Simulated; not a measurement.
# Mo (211): surface energy and levels, part 2 of 3

The task, for Mo: compute energy, relaxation and work function or band edges of the (211) face.

DFT PBE, scalar-relativistic, plane waves, PAW. Earlier steps stand in the parts before.

## 4. Single point on the unrelaxed (211) slab

A dipole layer in the vacuum cancels the field that periodic copies would set up if the slab's two faces differ.

Contents of input.yaml:

```yaml
crystal:
  lattice:
    - [2.7370225068, 0.0, 0.0]
    - [0.0, 4.4695390375, 0.0]
    - [0.0, 0.0, 27.9024478323]
  atoms:
    - { symbol: Mo, position: [0.3333333333, 0.5, 0.2687936214] }
    - { symbol: Mo, position: [0.6666666667, 0.0, 0.3150348972] }
    - { symbol: Mo, position: [0.0, 0.5, 0.3612761729] }
    - { symbol: Mo, position: [0.3333333333, 0.0, 0.4075174486] }
    - { symbol: Mo, position: [0.6666666667, 0.5, 0.4537587243] }
    - { symbol: Mo, position: [0.0, 0.0, 0.5] }
    - { symbol: Mo, position: [0.3333333333, 0.5, 0.5462412757] }
    - { symbol: Mo, position: [0.6666666667, 0.0, 0.5924825514] }
    - { symbol: Mo, position: [0.0, 0.5, 0.6387238271] }
    - { symbol: Mo, position: [0.3333333333, 0.0, 0.6849651028] }
    - { symbol: Mo, position: [0.6666666667, 0.5, 0.7312063786] }
basis:
  ecutwfc: 420
kpoints:
  mp_grid: { grid: [13, 8, 1] }
hamiltonian:
  xc: pbe
scf:
  occupations: { method: gaussian, width: 0.1 }
output:
  forces: true
  stress: true
  eigenvalues: true
  write_density: true
  write_potential: true
  elf: true
  volumetric_format: npy
efield:
  axis: 3
  dipole_correction: true
```

Run with:

```bash
$ dft run input.yaml --threads 2 --pin off --max-ram 5120MiB --backend cpu --events-out ev --progress --plain --runs-dir out
```

Standard output:

```text
Warning: RAYON_NUM_THREADS=2 ignored (pool sized by the plan → 2); use --threads N
Engine: dft, x86_64-unknown-linux-gnu
Pseudopotentials: kind: paw
Pseudopotential: Mo, paw, valence charge 14, recommended cutoff 420 eV (normal), Mo.paw
Functional definition: PBE
  parameter kappa = 0.804
  parameter beta = 0.06672455060314922
  exchange = pbe_x(kappa = kappa, mu = beta*pi^2/3)
  correlation = pbe_c(beta = beta)
Crystal: 11 atoms, lattice volume = 341.337 Å³
Basis set: ecut = 420 eV, 6715 PW (Γ), exchange–correlation on 40×60×384 points (8 copies of the dense FFT grid, shifted against one another)
Bands: 93, of which v1, the nominal top of the filled ones, is band 77 counted from 1 (76 counted from 0)
Symmetry: 2 space group operations
k-points: 35 of 104 (time reversal used)
Non-local potential: Mo, projectors of the file, l = 0: 3, l = 1: 2, l = 2: 2, l = 3: 1
PAW form: soft (Blöchl's): semilocal exchange-correlation on the pseudo side does not see the compensation charge
PAW one-centre angular grid: Mo, 590 points (default); XC on 64 Gauss nodes
Initial density: superposition of atomic densities (neutral atoms: chi_scale 0, normalization atom), corrected by the library's trained network
Initial wavefunctions: pseudopotential atomic-orbital guess
Functional: x = pbe(κ = 0.804, μ = 0.2195149727645171), c = pbe(β = 0.06672455060314922)
SCF iter   1: F=—  HF=-54511.358868 eV  |F-HF|=—  |Δ(HF+E_count)|=         —  Δρ=3.71e-3  dr2=8.60e-2  ethr=1.77e-3  p=0.000 e·Å  D=2.30e-13 V/Å  ΔV_dip=-0.00 eV  dr2_dipole=1.42e-9  V_vac-E_F(+/−)=3.99/3.99 eV  ⟨swp⟩=8.6  Hψ=15244  notcnv=0
efield: sawtooth ramp at fractional position 0.9500 (placed from the atoms, in the widest stretch of the axis that holds none; the zero of the levels goes with the place), width 0.1000; the density the first Hamiltonian is built on has a dipole p = 0.000 e·Å; the dipole correction subtracts the counter field D = 2.30e-13 V/Å, which shifts the + side's vacuum level by -0.00 eV against the − side's; the planar-averaged density in the ramp window peaks in size at 7.5e-5 e/Å³
preconditioner: auto → LDOS  [metal: Δε(μ)=0.009 eV  Ē_g=3.882 eV  σ=0.100 eV  W_gap=0.05  n_scr=64 (ndim 8)  ℏωp=16.3 eV  f_vac=0.429  D(μ)=7.97/eV (n_scr^D=44)  β→1.0]
SCF iter   2: F=—  HF=-54511.363026 eV  |F-HF|=—  |Δ(HF+E_count)|=   4.16e-3  Δρ=2.35e-3  dr2=5.03e-2  ethr=5.58e-5  p=0.000 e·Å  D=1.48e-6 V/Å  ΔV_dip=-0.00 eV  dr2_dipole=2.38e-8  V_vac-E_F(+/−)=4.02/4.02 eV  ⟨swp⟩=2.3  Hψ=5420  notcnv=0  defer=2
SCF iter   3: F=—  HF=-54511.358232 eV  |F-HF|=—  |Δ(HF+E_count)|=   4.79e-3  Δρ=7.07e-4  dr2=5.27e-3  ethr=3.27e-5  p=-0.000 e·Å  D=-5.42e-8 V/Å  ΔV_dip=0.00 eV  dr2_dipole=2.49e-11  V_vac-E_F(+/−)=4.01/4.01 eV  ⟨swp⟩=2.0  Hψ=4151  notcnv=0  defer=2
SCF iter   4: F=—  HF=-54511.357966 eV  |F-HF|=—  |Δ(HF+E_count)|=   2.66e-4  Δρ=1.91e-4  dr2=2.13e-4  ethr=3.42e-6  p=-0.000 e·Å  D=-3.80e-7 V/Å  ΔV_dip=0.00 eV  dr2_dipole=9.33e-10  V_vac-E_F(+/−)=4.02/4.02 eV  ⟨swp⟩=2.2  Hψ=4157  notcnv=0  defer=2
SCF iter   5: F=—  HF=-54511.357940 eV  |F-HF|=—  |Δ(HF+E_count)|=   2.65e-5  Δρ=4.99e-5  dr2=2.35e-5  ethr=1.38e-7  p=-0.000 e·Å  D=-2.77e-7 V/Å  ΔV_dip=0.00 eV  dr2_dipole=2.59e-10  V_vac-E_F(+/−)=4.03/4.03 eV  ⟨swp⟩=3.3  Hψ=5672  notcnv=0  defer=2
SCF iter   6: F=—  HF=-54511.358168 eV  |F-HF|=—  |Δ(HF+E_count)|=   2.29e-4  Δρ=2.17e-5  dr2=5.75e-6  ethr=1.53e-8  p=-0.000 e·Å  D=-2.15e-7 V/Å  ΔV_dip=0.00 eV  dr2_dipole=3.31e-12  V_vac-E_F(+/−)=4.03/4.03 eV  ⟨swp⟩=2.2  Hψ=4438  notcnv=0  defer=1
SCF iter   7: F=—  HF=-54511.358169 eV  |F-HF|=—  |Δ(HF+E_count)|=   4.95e-7  Δρ=7.09e-6  dr2=5.10e-7  ethr=3.73e-9  p=-0.000 e·Å  D=-1.02e-7 V/Å  ΔV_dip=0.00 eV  dr2_dipole=1.67e-12  V_vac-E_F(+/−)=4.04/4.04 eV  ⟨swp⟩=2.3  Hψ=4316  notcnv=0  defer=1
SCF iter   8: F=-54511.358169 eV  HF=-54511.358169 eV  |F-HF|=4.40e-9  |Δ(HF+E_count)|=   5.13e-8  Δρ=2.52e-6  dr2=4.29e-8  ethr=6.49e-11  p=-0.000 e·Å  D=-5.86e-8 V/Å  ΔV_dip=0.00 eV  dr2_dipole=2.22e-13  V_vac-E_F(+/−)=4.04/4.04 eV  ⟨swp⟩=20.5  Hψ=28742  notcnv=0
SCF 1 converged in 8 iterations: F = -54511.358169 eV  dr2 = 4.29e-8
WARN: The output density's exchange-correlation potential varies sharply where the density is thin. Do not read a vacuum level from v_tot or v_xc, or from such a field of the output density. On a cell that repeats whose density bears no net charge and no dipole along the vacuum's axis use v_es (v_loc + v_h of the components); under efield.dipole_correction with no amplitude use v_es + v_field, which holds any external_charges[].barrier, or the levels of the report's work_function block, which leave it out; under a non-zero efield.amplitude the vacuum is tilted and has no level; on a cell that repeats and bears such a dipole with no correction it is tilted too, and efield.dipole_correction with no amplitude gives each side of its ramp a level where efield: is served; in a cell that repeats whose density bears a net charge (total_charge, or a fill off its count) it is curved and has none; of a slab under crystal.periodic whose density bears no net charge use v_es, which has a level on each side, short of where the two are joined; of another it falls or rises all the way out and has none; of a slab beside external_charges read slab_vacuum_level instead, which it has where they leave it neutral. The grid or the basis barely resolves most such structure, and the values can differ between equally converged runs; as a rule a tighter scf.convergence.dr2_threshold does not remove it. Where the density itself ripples (under the LDA too) a higher basis.ecutwfc lessens it. The files hold the spikes' plane waves up to the density's cutoff. Files: v_tot_of_output_density and the like, and their columns of v_z.tsv (output.write_potential); v_xc_of_output_density and the like, and their columns of v_comp_z.tsv (output.write_potential_components). Measured: with its Gaussian average of σ = 0.25 Å subtracted twice, the exchange-correlation potential is over 0.1 eV at 1580 of the grid points where the equally averaged density (valence and model cores) is under 1e-3 e/Å³, and 1.19 eV at the most among them, at an averaged density of 1.0e-7 e/Å³. The input density's (outcome.potential() and, of a run that writes arrays, v_tot and v_xc) is over 0.1 eV, so measured, at 8 points of its own thin density, 0.179 eV at the most. See output.write_potential in the manual, Limitations
SCF converged after 8 iterations
Free energy (F): -54511.358169 eV
Harris-Foulkes:  -54511.358169 eV  (|F-HF|=4.40e-9)
Internal energy: -54511.317819 eV  (E = F + TS)
E sigma→0 (E₀):  -54511.337994 eV
Entropy (-TS):   -0.040350 eV (-3.668 meV/atom)
Fermi energy:    8.693421 eV
Dipole field:    D = 0.000000 V/Å  (p = 0.000001 e·Å, saw-weighted, corrected)
Work function:   Φ+ = 4.0387 eV   Φ− = 4.0388 eV
Levels:          The Fermi level and band energies are counted from a zero that moves with the ramp; work functions are not
--- Per-component energies (eV) ---
  E_band       = -2499.756312
  E_kinetic    = 4833.931610
  E_local      = -205899.072819  (includes V_loc(G=0)·N_el)
  E_nonlocal   = 1572.809063
  E_hartree    = 100541.474743
  E_xc         = -2009.757665
  E_vxc        = -2507.325379  (∫ρ·V_xc dr)
  E_paw        = -35213.618813  (= ΣΔE_a)
  E_vpaw       = -1583.090778  (= ΣTr[D̂ρ^β])
  E_aug_tail   = 0.000465  (compensation charges beyond the density's cutoff)
  E_efield     = 0.000000  (sawtooth field / dipole correction)
  E_vefield    = 0.000000  (∫n·V_field dr)
  E_ewald      = 81662.915597
  E_smearing   = -0.040350  (= −TS)
  E_closure    = -0.000000  (closes the sum)
  Σ components = -54511.358169   (vs F -54511.358169, Δ=0.00e0)
--- Forces (eV/Å), atoms counted from 1 ---
  atom   1  Mo    -0.06648564     0.00000000     1.69614653
  atom   2  Mo    -0.20472268     0.00000000    -0.85269723
  atom   3  Mo     0.32706266     0.00000000    -0.71522175
  atom   4  Mo    -0.02042748     0.00000000    -0.23655684
  atom   5  Mo     0.00463764     0.00000000     0.14377181
  atom   6  Mo     0.00000004     0.00000000     0.00000016
  atom   7  Mo    -0.00463761     0.00000000    -0.14377191
  atom   8  Mo     0.02042744     0.00000000     0.23655683
  atom   9  Mo    -0.32706265     0.00000000     0.71522143
  atom  10  Mo     0.20472272     0.00000000     0.85269731
  atom  11  Mo     0.06648553     0.00000000    -1.69614623
  max |Σ_I F_I| component: 1.07e-7 eV/Å
--- Stress (GPa, compression-positive) ---
       -4.129181       0.000000       0.249955
        0.000000      -3.632636       0.000000
        0.249955       0.000000      -3.142863
  P = ⅓ Tr σ = -3.6349 GPa (-36.349 kbar)
--- Band table (eV; the first three rows and the last of 35) ---
  k-point 0: bands = ["-52.6170", "-52.5906", "-52.5169", "-52.4303", "-52.3690", "-52.3530", "-52.3530", "-52.3366", "-52.3317", "-52.2073", "-52.2073", "-27.2286", "-27.1391", "-26.9757", "-26.9722", "-26.9355", "-26.8358", "-26.7677", "-26.7429", "-26.5796", "-26.5768", "-26.5229", "-26.4207", "-26.3881", "-26.3504", "-26.3062", "-26.2515", "-26.1045", "-26.0973", "-26.0885", "-26.0820", "-26.0519", "-26.0277", "-25.9764", "-25.9742", "-25.9718", "-25.9478", "-25.9244", "-25.9170", "-25.9088", "-25.8997", "-25.8952", "-25.7552", "-25.7548", "1.7148", "2.3575", "3.2564", "3.6305", "4.0888", "4.2193", "4.6409", "4.7740", "4.8109", "5.0220", "5.0819", "5.4076", "5.6428", "5.8789", "5.9166", "5.9671", "6.2728", "6.3755", "6.4733", "6.5604", "6.6189", "6.8265", "6.8743", "6.9403", "6.9532", "6.9641", "7.0770", "7.2528", "7.2958", "7.3450", "7.5420", "7.8355", "8.0682", "8.5396", "8.8503", "8.9734", "9.5363", "9.5560", "9.8183", "9.8269", "9.8396", "10.1417", "10.1934", "10.2593", "10.2722", "10.3327", "10.3631", "10.4476", "10.4730"]
  k-point 1: bands = ["-52.6085", "-52.5835", "-52.5115", "-52.4281", "-52.3751", "-52.3580", "-52.3554", "-52.3390", "-52.3328", "-52.2108", "-52.2108", "-27.1849", "-27.1118", "-27.0297", "-27.0075", "-26.9895", "-26.8922", "-26.7272", "-26.6747", "-26.5978", "-26.5176", "-26.5141", "-26.4032", "-26.3756", "-26.3309", "-26.3251", "-26.2463", "-26.1357", "-26.1259", "-26.0814", "-26.0696", "-26.0475", "-26.0095", "-25.9921", "-25.9895", "-25.9693", "-25.9470", "-25.9387", "-25.9261", "-25.9088", "-25.8996", "-25.8940", "-25.7537", "-25.7532", "1.8799", "2.4974", "3.3256", "3.6947", "4.0241", "4.2552", "4.3993", "4.5973", "4.7478", "4.9396", "5.0219", "5.4618", "5.6733", "5.7638", "5.7805", "5.9299", "6.0336", "6.1602", "6.4328", "6.6755", "6.8515", "6.9208", "6.9733", "7.0500", "7.1047", "7.1974", "7.2687", "7.3560", "7.4178", "7.5069", "7.7043", "7.7326", "8.2329", "8.5035", "8.8055", "9.0816", "9.6446", "9.6815", "9.7940", "9.8955", "9.9092", "10.0036", "10.1531", "10.1877", "10.2100", "10.2693", "10.2890", "10.3306", "10.3948"]
  k-point 2: bands = ["-52.5845", "-52.5640", "-52.4973", "-52.4244", "-52.3959", "-52.3717", "-52.3654", "-52.3389", "-52.3342", "-52.2196", "-52.2196", "-27.1228", "-27.1045", "-27.0575", "-27.0460", "-27.0170", "-26.9646", "-26.7707", "-26.6086", "-26.5515", "-26.4679", "-26.4326", "-26.4057", "-26.3344", "-26.3216", "-26.2790", "-26.2684", "-26.2021", "-26.1442", "-26.0968", "-26.0932", "-26.0485", "-26.0393", "-26.0216", "-25.9773", "-25.9727", "-25.9614", "-25.9366", "-25.9245", "-25.9138", "-25.8926", "-25.8870", "-25.7516", "-25.7508", "2.3466", "2.8943", "3.5102", "3.8285", "3.8436", "3.9888", "4.2264", "4.3924", "4.5308", "4.8902", "4.9320", "5.5726", "5.5878", "5.6261", "5.7916", "5.8160", "5.8490", "6.0204", "6.2571", "6.5464", "6.8702", "6.8826", "6.9847", "6.9907", "7.1406", "7.3227", "7.4072", "7.6276", "7.9344", "7.9433", "8.0754", "8.3846", "8.4335", "8.6502", "9.1064", "9.3805", "9.6387", "9.7097", "9.7719", "9.7953", "9.9246", "9.9935", "10.0482", "10.0523", "10.0720", "10.1790", "10.1835", "10.2475", "10.2679"]
  k-point 34: bands = ["-52.4147", "-52.4123", "-52.3512", "-52.3336", "-52.3233", "-52.2913", "-52.2902", "-52.2343", "-52.2333", "-52.1295", "-52.1295", "-27.2385", "-27.2203", "-27.1787", "-27.1334", "-27.0608", "-27.0254", "-27.0141", "-26.9685", "-26.9176", "-26.8365", "-26.8065", "-26.6602", "-26.6383", "-26.5834", "-26.5701", "-26.5499", "-26.4958", "-26.4244", "-26.4198", "-26.3724", "-26.3403", "-26.3205", "-26.3171", "-26.3084", "-26.2402", "-26.1901", "-26.1350", "-26.0818", "-26.0419", "-26.0088", "-25.9738", "-25.9424", "-25.9238", "3.6158", "3.6296", "4.1025", "4.1305", "4.5709", "4.6291", "4.7563", "4.7879", "5.0984", "5.2312", "5.2784", "5.3738", "5.4234", "5.4916", "5.5260", "5.8250", "5.8414", "5.8774", "6.0440", "6.0799", "6.2458", "6.4037", "6.9272", "6.9396", "7.2080", "7.3330", "7.5397", "7.7125", "7.9999", "8.2562", "8.2732", "8.9983", "9.1914", "9.2641", "9.4196", "9.6531", "9.6833", "9.7451", "9.8565", "9.8929", "9.9131", "10.1275", "10.2100", "10.3286", "10.7248", "10.9433", "11.3082", "11.4008", "11.6956"]
```

Wall time 53 s (2 threads of Intel Xeon Platinum 8488C (Sapphire Rapids), shared host); peak memory 1.1 GiB.

This gives work function 4.04 eV.

Plane-averaged electrostatic potential energy of an electron across the slab, counted from the Fermi level:

z (Å), V (eV) and a bar:
```
     1.74       4.04 ##############################
     2.33       4.04 ##############################
     2.62       4.04 ##############################
     3.20       4.04 ##############################
     3.78       4.03 ##############################
     4.36       4.01 ##############################
     4.65       3.99 ##############################
     5.23       3.85 ##############################
     5.81       3.33 #############################
     6.10       2.68 ############################
     6.68      -1.43 #####################
     7.27     -10.91 #####
     7.85     -12.09 ###
     8.14     -11.31 ####
     8.72     -13.57 
     9.30     -11.86 ###
     9.59     -11.95 ###
    10.17     -13.70 
    10.75     -11.69 ####
    11.34     -13.78 
    11.63     -13.02 #
    12.21     -12.04 ###
    12.79     -13.57 
    13.08     -12.17 ###
    13.66     -12.80 ##
    14.24     -12.80 ##
    14.82     -12.17 ###
    15.11     -13.57 
    15.70     -12.04 ###
    16.28     -13.02 #
    16.57     -13.78 
    17.15     -11.69 ####
    17.73     -13.70 
    18.31     -11.95 ###
    18.60     -11.86 ###
    19.18     -13.57 
    19.76     -11.31 ####
    20.05     -12.09 ###
    20.64     -10.91 #####
    21.22      -1.43 #####################
    21.80       2.68 ############################
    22.09       3.33 #############################
    22.67       3.85 ##############################
    23.25       3.99 ##############################
    23.54       4.01 ##############################
    24.12       4.03 ##############################
    24.71       4.04 ##############################
    25.29       4.04 ##############################
    25.58       4.04 ##############################
    26.16       4.04 ##############################
```

Density in a lattice plane of the grid's cell (edges 2.74 and 27.90 Å, at 0.500 of the third edge), which holds Mo.

Values in e/Å³, 12 rows by 6 columns:
```
0.00 0.00 0.00 0.00 0.00 0.00
0.00 0.00 0.00 0.00 0.00 0.00
0.53 0.30 0.57 2.74 4.68 2.59
1.95 0.96 0.33 0.27 0.39 1.12
0.32 0.50 0.63 0.40 0.26 0.26
0.24 0.27 0.34 0.37 0.34 0.27
0.32 0.26 0.26 0.40 0.63 0.50
1.95 1.12 0.39 0.27 0.33 0.96
0.53 2.59 4.68 2.74 0.57 0.30
0.00 0.00 0.00 0.00 0.00 0.00
0.00 0.00 0.00 0.00 0.00 0.00
0.00 0.00 0.00 0.00 0.00 0.00
```
Columns run along the first of these edges and rows up along the second, over one cell in 6 and 12 even steps from the bottom left corner. Atoms in the plane (fractional): Mo at (0.33, 0.27), Mo at (0.00, 0.36), Mo at (0.67, 0.45), Mo at (0.33, 0.55), Mo at (0.00, 0.64), Mo at (0.67, 0.73).

ELF in the same plane.

Ten even steps from ' ' (0.00) to '@' (0.76):
```
            
            
            
::++==..  ..
==++==@@@@%%
--==::::++==
%%@@==--==@@
----==++==::
++@@++@@++--
==----------
++--++@@++@@
--::==++==--
%%@@==--==@@
--==++::::==
==%%@@@@==++
::..  ..==++
            
            
            
            
```
Columns run along the first of these edges and rows up along the second, over one cell in 6 and 20 even steps from the bottom left corner. Atoms in the plane (fractional): Mo at (0.33, 0.27), Mo at (0.00, 0.36), Mo at (0.67, 0.45), Mo at (0.33, 0.55), Mo at (0.00, 0.64), Mo at (0.67, 0.73).

Both are smooth fields of the valence electrons: close to the nuclei they are not physical.

The highest ELF values outside the cores: 0.53 outside the outer layer, 1.8 Å from Mo; 0.49 between the atoms, 1.7 Å from Mo.

(Continued in part 3 of 3.)
